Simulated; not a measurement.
**BeSe: a point defect seen from the nuclei (Br on a Se site)**

Aim: the field gradients at and around a point defect: Br on a Se site in BeSe, cell charge +1. The cell is a supercell built from a COD entry. Planned: a single point, then a relaxation, then a check of accuracy.

Method: DFT, PBE, plane-wave PAW, default files, scalar-relativistic, as far as a step names no other.

**1. Starting point**

The structure is cubic, space group F-43m (No. 216). Conventional cell: a = 15.210 Å, b = 15.210 Å, c = 15.210 Å, α = 90.00°, β = 90.00°, γ = 90.00°. Around Be (site symmetry 3m) lie 1 Br at 2.20 Å and 3 Se at 2.20 Å. Be (site symmetry 2mm) has 4 Se at 2.20 Å as nearest neighbours. Around Be (site symmetry m) lie 4 Se at 2.20 Å. Be (site symmetry -43m) is surrounded by 4 Se at 2.20 Å. Be (site symmetry 3m) has 4 Se at 2.20 Å as nearest neighbours. Br (site symmetry -43m) is surrounded by 4 Be at 2.20 Å. Se (site symmetry m) has 4 Be at 2.20 Å as nearest neighbours. Around Se (site symmetry 3m) lie 4 Be at 2.20 Å. Only part of the 10 independent sites is listed.

Structure file:

```
Be Br Se
1.0
     0.00000    7.60500    7.60500
     7.60500    0.00000    7.60500
     7.60500    7.60500    0.00000
Be Br Se
27 1 26
Cartesian
  0.0000 0.0000 0.0000
  2.5350 2.5350 0.0000
  5.0700 5.0700 0.0000
  2.5350 0.0000 2.5350
  5.0700 2.5350 2.5350
  7.6050 5.0700 2.5350
  5.0700 0.0000 5.0700
  7.6050 2.5350 5.0700
  10.1400 5.0700 5.0700
  0.0000 2.5350 2.5350
  2.5350 5.0700 2.5350
  5.0700 7.6050 2.5350
  2.5350 2.5350 5.0700
  5.0700 5.0700 5.0700
  7.6050 7.6050 5.0700
  5.0700 2.5350 7.6050
  7.6050 5.0700 7.6050
  10.1400 7.6050 7.6050
  0.0000 5.0700 5.0700
  2.5350 7.6050 5.0700
  5.0700 10.1400 5.0700
  2.5350 5.0700 7.6050
  5.0700 7.6050 7.6050
  7.6050 10.1400 7.6050
  5.0700 5.0700 10.1400
  7.6050 7.6050 10.1400
  10.1400 10.1400 10.1400
  1.2675 1.2675 1.2675
  3.8025 3.8025 1.2675
  6.3375 6.3375 1.2675
  3.8025 1.2675 3.8025
  6.3375 3.8025 3.8025
  8.8725 6.3375 3.8025
  6.3375 1.2675 6.3375
  8.8725 3.8025 6.3375
  11.4075 6.3375 6.3375
  1.2675 3.8025 3.8025
  3.8025 6.3375 3.8025
  6.3375 8.8725 3.8025
  3.8025 3.8025 6.3375
  6.3375 6.3375 6.3375
  8.8725 8.8725 6.3375
  6.3375 3.8025 8.8725
  8.8725 6.3375 8.8725
  11.4075 8.8725 8.8725
  1.2675 6.3375 6.3375
  3.8025 8.8725 6.3375
  6.3375 11.4075 6.3375
  3.8025 6.3375 8.8725
  6.3375 8.8725 8.8725
  8.8725 11.4075 8.8725
  6.3375 6.3375 11.4075
  8.8725 8.8725 11.4075
  11.4075 11.4075 11.4075
```

Atom 28 of the input is the impurity.

**2. Gradients at the starting positions**

Contents of input.yaml:

```yaml
crystal:
  lattice:
    - [0.0, 7.605, 7.605]
    - [7.605, 0.0, 7.605]
    - [7.605, 7.605, 0.0]
  atoms:
    - { symbol: Be, position: [0.0, 0.0, 0.0] }
    - { symbol: Be, position: [0.0, 0.0, 0.3333333333] }
    - { symbol: Be, position: [0.0, 0.0, 0.6666666667] }
    - { symbol: Be, position: [0.0, 0.3333333333, 0.0] }
    - { symbol: Be, position: [0.0, 0.3333333333, 0.3333333333] }
    - { symbol: Be, position: [0.0, 0.3333333333, 0.6666666667] }
    - { symbol: Be, position: [0.0, 0.6666666667, 0.0] }
    - { symbol: Be, position: [0.0, 0.6666666667, 0.3333333333] }
    - { symbol: Be, position: [0.0, 0.6666666667, 0.6666666667] }
    - { symbol: Be, position: [0.3333333333, 0.0, 0.0] }
    - { symbol: Be, position: [0.3333333333, 0.0, 0.3333333333] }
    - { symbol: Be, position: [0.3333333333, 0.0, 0.6666666667] }
    - { symbol: Be, position: [0.3333333333, 0.3333333333, 0.0] }
    - { symbol: Be, position: [0.3333333333, 0.3333333333, 0.3333333333] }
    - { symbol: Be, position: [0.3333333333, 0.3333333333, 0.6666666667] }
    - { symbol: Be, position: [0.3333333333, 0.6666666667, 0.0] }
    - { symbol: Be, position: [0.3333333333, 0.6666666667, 0.3333333333] }
    - { symbol: Be, position: [0.3333333333, 0.6666666667, 0.6666666667] }
    - { symbol: Be, position: [0.6666666667, 0.0, 0.0] }
    - { symbol: Be, position: [0.6666666667, 0.0, 0.3333333333] }
    - { symbol: Be, position: [0.6666666667, 0.0, 0.6666666667] }
    - { symbol: Be, position: [0.6666666667, 0.3333333333, 0.0] }
    - { symbol: Be, position: [0.6666666667, 0.3333333333, 0.3333333333] }
    - { symbol: Be, position: [0.6666666667, 0.3333333333, 0.6666666667] }
    - { symbol: Be, position: [0.6666666667, 0.6666666667, 0.0] }
    - { symbol: Be, position: [0.6666666667, 0.6666666667, 0.3333333333] }
    - { symbol: Be, position: [0.6666666667, 0.6666666667, 0.6666666667] }
    - { symbol: Br, position: [0.0833333333, 0.0833333333, 0.0833333333] }
    - { symbol: Se, position: [0.0833333333, 0.0833333333, 0.4166666667] }
    - { symbol: Se, position: [0.0833333333, 0.0833333333, 0.75] }
    - { symbol: Se, position: [0.0833333333, 0.4166666667, 0.0833333333] }
    - { symbol: Se, position: [0.0833333333, 0.4166666667, 0.4166666667] }
    - { symbol: Se, position: [0.0833333333, 0.4166666667, 0.75] }
    - { symbol: Se, position: [0.0833333333, 0.75, 0.0833333333] }
    - { symbol: Se, position: [0.0833333333, 0.75, 0.4166666667] }
    - { symbol: Se, position: [0.0833333333, 0.75, 0.75] }
    - { symbol: Se, position: [0.4166666667, 0.0833333333, 0.0833333333] }
    - { symbol: Se, position: [0.4166666667, 0.0833333333, 0.4166666667] }
    - { symbol: Se, position: [0.4166666667, 0.0833333333, 0.75] }
    - { symbol: Se, position: [0.4166666667, 0.4166666667, 0.0833333333] }
    - { symbol: Se, position: [0.4166666667, 0.4166666667, 0.4166666667] }
    - { symbol: Se, position: [0.4166666667, 0.4166666667, 0.75] }
    - { symbol: Se, position: [0.4166666667, 0.75, 0.0833333333] }
    - { symbol: Se, position: [0.4166666667, 0.75, 0.4166666667] }
    - { symbol: Se, position: [0.4166666667, 0.75, 0.75] }
    - { symbol: Se, position: [0.75, 0.0833333333, 0.0833333333] }
    - { symbol: Se, position: [0.75, 0.0833333333, 0.4166666667] }
    - { symbol: Se, position: [0.75, 0.0833333333, 0.75] }
    - { symbol: Se, position: [0.75, 0.4166666667, 0.0833333333] }
    - { symbol: Se, position: [0.75, 0.4166666667, 0.4166666667] }
    - { symbol: Se, position: [0.75, 0.4166666667, 0.75] }
    - { symbol: Se, position: [0.75, 0.75, 0.0833333333] }
    - { symbol: Se, position: [0.75, 0.75, 0.4166666667] }
    - { symbol: Se, position: [0.75, 0.75, 0.75] }
total_charge: 1
kpoints:
  mp_grid: { grid: [2, 2, 2] }
scf:
  occupations: { method: fermi_dirac, width: 0.01 }
hamiltonian:
  xc: pbe
  pseudopotentials: { kind: paw }
output:
  forces: true
  stress: true
  populations: true
  efg:
    quadrupole_moments_barn: { Be: 0.05288, Br: 0.2579 }
    contact_densities: true
```

Command:

```sh
$ dft run input.yaml --threads 1 --pin off --max-ram 3072MiB --backend cpu --events-out ev --progress --plain --runs-dir out
```

The program printed:

```text
Warning: RAYON_NUM_THREADS=1 ignored (pool sized by the plan → 1); use --threads N
Engine: dft, aarch64-unknown-linux-gnu
Pseudopotentials: kind: paw
Pseudopotential: Be, paw, valence charge 2, recommended cutoff 420 eV (normal), Be.paw
Pseudopotential: Br, paw, valence charge 7, recommended cutoff 420 eV (normal), Br.paw
Pseudopotential: Se, paw, valence charge 16, recommended cutoff 420 eV (normal), Se.paw
Functional definition: PBE
  parameter kappa = 0.804
  parameter beta = 0.06672455060314922
  exchange = pbe_x(kappa = kappa, mu = beta*pi^2/3)
  correlation = pbe_c(beta = beta)
Crystal: 54 atoms, lattice volume = 879.686 Å³
Basis set: ecut = 420 eV, 17153 PW (Γ), exchange–correlation on 144×144×144 points (8 copies of the dense FFT grid, shifted against one another)
Bands: 292, of which v1, the nominal top of the filled ones, is band 238 counted from 1 (237 counted from 0)
Symmetry: 24 space group operations
Space group: F-43m (ITA 216), of the structure as read, at distance tolerance 9.6e-5 Å
k-points: 3 of 8
Non-local potential: Be, projectors of the file, l = 0: 2, l = 1: 2, l = 2: 1
Non-local potential: Br, projectors of the file, l = 0: 2, l = 1: 2, l = 2: 2
Non-local potential: Se, projectors of the file, l = 0: 2, l = 1: 2, l = 2: 3, l = 3: 1
PAW form: soft (Blöchl's): semilocal exchange-correlation on the pseudo side does not see the compensation charge
PAW one-centre angular grid: Be, 110 points (default); XC on 64 Gauss nodes
PAW one-centre angular grid: Br, 110 points (default); XC on 64 Gauss nodes
PAW one-centre angular grid: Se, 590 points (default); XC on 64 Gauss nodes
Initial density: superposition of atomic densities (neutral atoms scaled as one to the charged cell's electrons: chi_scale 0, normalization atom), corrected by the library's trained network
Initial wavefunctions: pseudopotential atomic-orbital guess
Functional: x = pbe(κ = 0.804, μ = 0.2195149727645171), c = pbe(β = 0.06672455060314922)
SCF iter   1: F=—  HF=-147533.390077 eV  |F-HF|=—  |Δ(HF+E_count)|=         —  Δρ=5.63e-3  dr2=4.29e-1  ethr=1.77e-3  ⟨swp⟩=7.3  Hψ=3564  notcnv=0  defer=70
preconditioner: auto → Resta (q_TF=auto, 2.463 Å⁻¹)  ε∞=3.9  [insulator: Δε(μ)=2.556 eV  Ē_g=10.898 eV  σ=0.010 eV  W_gap=1.00  n_scr=228 (ndim 8)  ℏωp=18.4 eV  f_vac=0.007  D(μ)=0.00/eV (n_scr^D=0)  ε∞_Penn≈3.9]
SCF iter   2: F=—  HF=-147533.249703 eV  |F-HF|=—  |Δ(HF+E_count)|=   1.40e-1  Δρ=2.85e-3  dr2=6.80e-2  ethr=9.01e-5  ⟨swp⟩=3.0  Hψ=1437  notcnv=0  defer=146
SCF iter   3: F=—  HF=-147533.212373 eV  |F-HF|=—  |Δ(HF+E_count)|=   3.73e-2  Δρ=9.68e-4  dr2=6.38e-3  ethr=1.43e-5  ⟨swp⟩=3.7  Hψ=1413  notcnv=0  defer=146
SCF iter   4: F=—  HF=-147533.208978 eV  |F-HF|=—  |Δ(HF+E_count)|=   3.39e-3  Δρ=2.40e-4  dr2=3.86e-4  ethr=1.34e-6  ⟨swp⟩=2.3  Hψ=1461  notcnv=0  defer=146
SCF iter   5: F=—  HF=-147533.208945 eV  |F-HF|=—  |Δ(HF+E_count)|=   3.28e-5  Δρ=5.01e-5  dr2=2.99e-5  ethr=8.11e-8  ⟨swp⟩=2.0  Hψ=1058  notcnv=0  defer=146
SCF iter   6: F=—  HF=-147533.209451 eV  |F-HF|=—  |Δ(HF+E_count)|=   5.06e-4  Δρ=1.30e-5  dr2=2.56e-6  ethr=6.29e-9  ⟨swp⟩=2.0  Hψ=1200  notcnv=0  defer=146
SCF iter   7: F=—  HF=-147533.209453 eV  |F-HF|=—  |Δ(HF+E_count)|=   2.20e-6  Δρ=3.00e-6  dr2=1.26e-7  ethr=5.38e-10  ⟨swp⟩=2.0  Hψ=1441  notcnv=0  defer=146
SCF iter   8: F=-147533.209453 eV  HF=-147533.209453 eV  |F-HF|=9.52e-9  |Δ(HF+E_count)|=   5.74e-8  Δρ=1.33e-6  dr2=1.26e-8  ethr=2.10e-11  ⟨swp⟩=13.7  Hψ=5102  notcnv=0
SCF 1 converged in 8 iterations: F = -147533.209453 eV  dr2 = 1.26e-8
SCF converged after 8 iterations
Free energy (F): -147533.209453 eV
Harris-Foulkes:  -147533.209453 eV  (|F-HF|=9.52e-9)
Internal energy: -147533.209453 eV  (E = F + TS)
E sigma→0 (E₀):  -147533.209453 eV
Fermi energy:    8.769523 eV
--- Per-component energies (eV) ---
[... 15 lines left out ...]
--- Forces (eV/Å), atoms counted from 1 ---
  atom   1  Be    -0.76095036    -0.76095036    -0.76095036
  atom   2  Be     0.76095036     0.76095036    -0.76095036
  atom   3  Be     0.00000000    -0.00000000    -0.25475417
  atom   4  Be     0.76095036    -0.76095036     0.76095036
  atom   5  Be     0.13266012    -0.02457519    -0.02457519
  atom   6  Be     0.02457519    -0.13266012    -0.02457519
[... 48 lines left out ...]
  max |Σ_I F_I| component: 1.20e-15 eV/Å
--- Stress (GPa, compression-positive) ---
        5.860585       0.000000      -0.000000
       -0.000000       5.860585       0.000000
       -0.000000       0.000000       5.860585
  P = ⅓ Tr σ = 5.8606 GPa (58.606 kbar)
--- PAW observables at the nuclei: V_zz in 10²¹ V/m², potentials from the cell's mean, atoms counted from 1 ---
  atom   1  Be V_zz =    +0.515713   η = 0.0000   by run symmetry: allowed   C_q = +0.6594 MHz
            electrostatic potential = -241.655128 V   contact ρ = 238.587708 e/Å³
  atom   2  Be V_zz =    +0.515713   η = 0.0000   by run symmetry: allowed   C_q = +0.6594 MHz
            electrostatic potential = -241.655128 V   contact ρ = 238.587708 e/Å³
  atom   3  Be V_zz =    -0.054374   η = 0.5156   by run symmetry: allowed   C_q = -0.0695 MHz
            electrostatic potential = -242.383052 V   contact ρ = 238.563576 e/Å³
  atom   4  Be V_zz =    +0.515713   η = 0.0000   by run symmetry: allowed   C_q = +0.6594 MHz
            electrostatic potential = -241.655128 V   contact ρ = 238.587708 e/Å³
  atom   5  Be V_zz =    -0.032493   η = 0.8029   by run symmetry: allowed   C_q = -0.0415 MHz
            electrostatic potential = -242.490201 V   contact ρ = 238.567674 e/Å³
  atom   6  Be V_zz =    -0.032493   η = 0.8029   by run symmetry: allowed   C_q = -0.0415 MHz
            electrostatic potential = -242.490201 V   contact ρ = 238.567674 e/Å³
  atom   7  Be V_zz =    -0.054374   η = 0.5156   by run symmetry: allowed   C_q = -0.0695 MHz
            electrostatic potential = -242.383052 V   contact ρ = 238.563576 e/Å³
  atom   8  Be V_zz =    -0.032493   η = 0.8029   by run symmetry: allowed   C_q = -0.0415 MHz
            electrostatic potential = -242.490201 V   contact ρ = 238.567674 e/Å³
  atom   9  Be V_zz =    -0.054374   η = 0.5156   by run symmetry: allowed   C_q = -0.0695 MHz
            electrostatic potential = -242.383052 V   contact ρ = 238.563576 e/Å³
  atom  10  Be V_zz =    +0.515713   η = 0.0000   by run symmetry: allowed   C_q = +0.6594 MHz
            electrostatic potential = -241.655128 V   contact ρ = 238.587708 e/Å³
  atom  11  Be V_zz =    -0.032493   η = 0.8029   by run symmetry: allowed   C_q = -0.0415 MHz
            electrostatic potential = -242.490201 V   contact ρ = 238.567674 e/Å³
  atom  12  Be V_zz =    -0.032493   η = 0.8029   by run symmetry: allowed   C_q = -0.0415 MHz
            electrostatic potential = -242.490201 V   contact ρ = 238.567674 e/Å³
  atom  13  Be V_zz =    -0.032493   η = 0.8029   by run symmetry: allowed   C_q = -0.0415 MHz
            electrostatic potential = -242.490201 V   contact ρ = 238.567674 e/Å³
  atom  14  Be V_zz =    +0.000000   η = 0.0000   by run symmetry: forbidden   C_q = +0.0000 MHz
            electrostatic potential = -242.585905 V   contact ρ = 238.567333 e/Å³
  atom  15  Be V_zz =    -0.032493   η = 0.8029   by run symmetry: allowed   C_q = -0.0415 MHz
            electrostatic potential = -242.490201 V   contact ρ = 238.567674 e/Å³
  atom  16  Be V_zz =    -0.032493   η = 0.8029   by run symmetry: allowed   C_q = -0.0415 MHz
            electrostatic potential = -242.490201 V   contact ρ = 238.567674 e/Å³
  atom  17  Be V_zz =    -0.032493   η = 0.8029   by run symmetry: allowed   C_q = -0.0415 MHz
            electrostatic potential = -242.490201 V   contact ρ = 238.567674 e/Å³
  atom  18  Be V_zz =    +0.004270   η = 0.0000   by run symmetry: allowed   C_q = +0.0055 MHz
            electrostatic potential = -242.592038 V   contact ρ = 238.565880 e/Å³
  atom  19  Be V_zz =    -0.054374   η = 0.5156   by run symmetry: allowed   C_q = -0.0695 MHz
            electrostatic potential = -242.383052 V   contact ρ = 238.563576 e/Å³
  atom  20  Be V_zz =    -0.032493   η = 0.8029   by run symmetry: allowed   C_q = -0.0415 MHz
            electrostatic potential = -242.490201 V   contact ρ = 238.567674 e/Å³
  atom  21  Be V_zz =    -0.054374   η = 0.5156   by run symmetry: allowed   C_q = -0.0695 MHz
            electrostatic potential = -242.383052 V   contact ρ = 238.563576 e/Å³
  atom  22  Be V_zz =    -0.032493   η = 0.8029   by run symmetry: allowed   C_q = -0.0415 MHz
            electrostatic potential = -242.490201 V   contact ρ = 238.567674 e/Å³
  atom  23  Be V_zz =    -0.032493   η = 0.8029   by run symmetry: allowed   C_q = -0.0415 MHz
            electrostatic potential = -242.490201 V   contact ρ = 238.567674 e/Å³
  atom  24  Be V_zz =    +0.004270   η = 0.0000   by run symmetry: allowed   C_q = +0.0055 MHz
            electrostatic potential = -242.592038 V   contact ρ = 238.565880 e/Å³
  atom  25  Be V_zz =    -0.054374   η = 0.5156   by run symmetry: allowed   C_q = -0.0695 MHz
            electrostatic potential = -242.383052 V   contact ρ = 238.563576 e/Å³
  atom  26  Be V_zz =    +0.004270   η = 0.0000   by run symmetry: allowed   C_q = +0.0055 MHz
            electrostatic potential = -242.592038 V   contact ρ = 238.565880 e/Å³
  atom  27  Be V_zz =    +0.004270   η = 0.0000   by run symmetry: allowed   C_q = +0.0055 MHz
            electrostatic potential = -242.592038 V   contact ρ = 238.565880 e/Å³
  atom  28  Br V_zz =    -0.000000   η = 0.0000   by run symmetry: forbidden   C_q = -0.0000 MHz
            electrostatic potential = -4905.732466 V   contact ρ = 293237.075328 e/Å³
  atom  29  Se V_zz =    +3.880039   η = 0.1583   by run symmetry: allowed
            electrostatic potential = -4709.746474 V   contact ρ = 262864.925610 e/Å³
  atom  30  Se V_zz =    +3.880039   η = 0.1583   by run symmetry: allowed
            electrostatic potential = -4709.746474 V   contact ρ = 262864.925610 e/Å³
  atom  31  Se V_zz =    +3.880039   η = 0.1583   by run symmetry: allowed
            electrostatic potential = -4709.746474 V   contact ρ = 262864.925610 e/Å³
  atom  32  Se V_zz =    -0.793347   η = 0.0000   by run symmetry: allowed
            electrostatic potential = -4709.963608 V   contact ρ = 262864.781609 e/Å³
  atom  33  Se V_zz =    +3.880039   η = 0.1583   by run symmetry: allowed
            electrostatic potential = -4709.746474 V   contact ρ = 262864.925610 e/Å³
  atom  34  Se V_zz =    +3.880039   η = 0.1583   by run symmetry: allowed
            electrostatic potential = -4709.746474 V   contact ρ = 262864.925610 e/Å³
  atom  35  Se V_zz =    +3.880039   η = 0.1583   by run symmetry: allowed
            electrostatic potential = -4709.746474 V   contact ρ = 262864.925610 e/Å³
  atom  36  Se V_zz =    -0.829865   η = 0.0000   by run symmetry: allowed
            electrostatic potential = -4709.963499 V   contact ρ = 262864.822669 e/Å³
  atom  37  Se V_zz =    +3.880039   η = 0.1583   by run symmetry: allowed
            electrostatic potential = -4709.746474 V   contact ρ = 262864.925610 e/Å³
  atom  38  Se V_zz =    -0.793347   η = 0.0000   by run symmetry: allowed
            electrostatic potential = -4709.963608 V   contact ρ = 262864.781609 e/Å³
  atom  39  Se V_zz =    +3.880039   η = 0.1583   by run symmetry: allowed
            electrostatic potential = -4709.746474 V   contact ρ = 262864.925610 e/Å³
  atom  40  Se V_zz =    -0.793347   η = 0.0000   by run symmetry: allowed
            electrostatic potential = -4709.963608 V   contact ρ = 262864.781609 e/Å³
  atom  41  Se V_zz =    -0.793347   η = 0.0000   by run symmetry: allowed
            electrostatic potential = -4709.963608 V   contact ρ = 262864.781609 e/Å³
  atom  42  Se V_zz =    -0.369811   η = 0.0985   by run symmetry: allowed
            electrostatic potential = -4710.018340 V   contact ρ = 262864.821631 e/Å³
  atom  43  Se V_zz =    +3.880039   η = 0.1583   by run symmetry: allowed
            electrostatic potential = -4709.746474 V   contact ρ = 262864.925610 e/Å³
  atom  44  Se V_zz =    -0.369811   η = 0.0985   by run symmetry: allowed
            electrostatic potential = -4710.018340 V   contact ρ = 262864.821631 e/Å³
  atom  45  Se V_zz =    -0.369811   η = 0.0985   by run symmetry: allowed
            electrostatic potential = -4710.018340 V   contact ρ = 262864.821631 e/Å³
  atom  46  Se V_zz =    +3.880039   η = 0.1583   by run symmetry: allowed
            electrostatic potential = -4709.746474 V   contact ρ = 262864.925610 e/Å³
  atom  47  Se V_zz =    +3.880039   η = 0.1583   by run symmetry: allowed
            electrostatic potential = -4709.746474 V   contact ρ = 262864.925610 e/Å³
  atom  48  Se V_zz =    -0.829865   η = 0.0000   by run symmetry: allowed
            electrostatic potential = -4709.963499 V   contact ρ = 262864.822669 e/Å³
  atom  49  Se V_zz =    +3.880039   η = 0.1583   by run symmetry: allowed
            electrostatic potential = -4709.746474 V   contact ρ = 262864.925610 e/Å³
  atom  50  Se V_zz =    -0.369811   η = 0.0985   by run symmetry: allowed
            electrostatic potential = -4710.018340 V   contact ρ = 262864.821631 e/Å³
  atom  51  Se V_zz =    -0.369811   η = 0.0985   by run symmetry: allowed
            electrostatic potential = -4710.018340 V   contact ρ = 262864.821631 e/Å³
  atom  52  Se V_zz =    -0.829865   η = 0.0000   by run symmetry: allowed
            electrostatic potential = -4709.963499 V   contact ρ = 262864.822669 e/Å³
  atom  53  Se V_zz =    -0.369811   η = 0.0985   by run symmetry: allowed
            electrostatic potential = -4710.018340 V   contact ρ = 262864.821631 e/Å³
  atom  54  Se V_zz =    -0.829865   η = 0.0000   by run symmetry: allowed
            electrostatic potential = -4709.963499 V   contact ρ = 262864.822669 e/Å³
--- Band table (eV) ---
[... 3 lines left out ...]
--- Löwdin populations: 54 sites ---
  site symbol       q [e]
[... 54 lines left out ...]
  spilling = 0.018768 (of n_electrons = 476.000000)
```

Wall time 1.7 min (1 thread of Arm Neoverse V1, shared host); peak memory 1.8 GiB.

At the end: gap on the mesh 2.46 eV, largest force 1.318 eV/Å, pressure 5.9 GPa.

Like atoms gathered into sites:

```csv
site,atoms,distance from the defect (Å),V_zz (10²¹ V/m²),η,C_Q (MHz)
Br,28,0.00,0.00,–,0 (⁸¹Br)
Be1,"1, 2, 4, 10",2.20,0.52,0.00,0.659 (⁹Be)
Se29,"29, 30, 31, 33, …",3.59,3.88,0.16,–
Be5,"5, 6, 8, 11, …",4.20,-0.032,0.80,-0.042 (⁹Be)
Se42,"42, 44, 45, 50, …",5.07,-0.37,0.10,–
Be3,"3, 7, 9, 19, …",5.52,-0.054,0.52,-0.070 (⁹Be)
Se36,"36, 48, 52, 54",6.21,-0.83,0.00,–
Se32,"32, 38, 40, 41",6.21,-0.79,0.00,–
Be18,"18, 24, 26, 27",6.59,0.004,0.00,0.005 (⁹Be)
Be14,14,6.59,0.00,–,0 (⁹Be)
```

V_zz is the principal component of the electric field gradient with the largest magnitude, η = (V_xx − V_yy)/V_zz and C_Q = eQV_zz/h. Quadrupole moments are those of Pyykkö's year-2017 table. A dash under C_Q marks elements without a common quadrupolar isotope.

Direction of the V_zz axis (Cartesian unit vector):

```csv
site,atom,x,y,z
Be1,1,0.58,0.58,0.58
Be3,3,0.71,-0.71,0.00
Be5,5,-0.22,0.69,0.69
Se29,29,0.68,0.68,0.26
Se32,32,-0.58,0.58,0.58
Se36,36,-0.58,0.58,0.58
Se42,42,-0.71,0.71,0.00
```

[end of part 1 of 3]
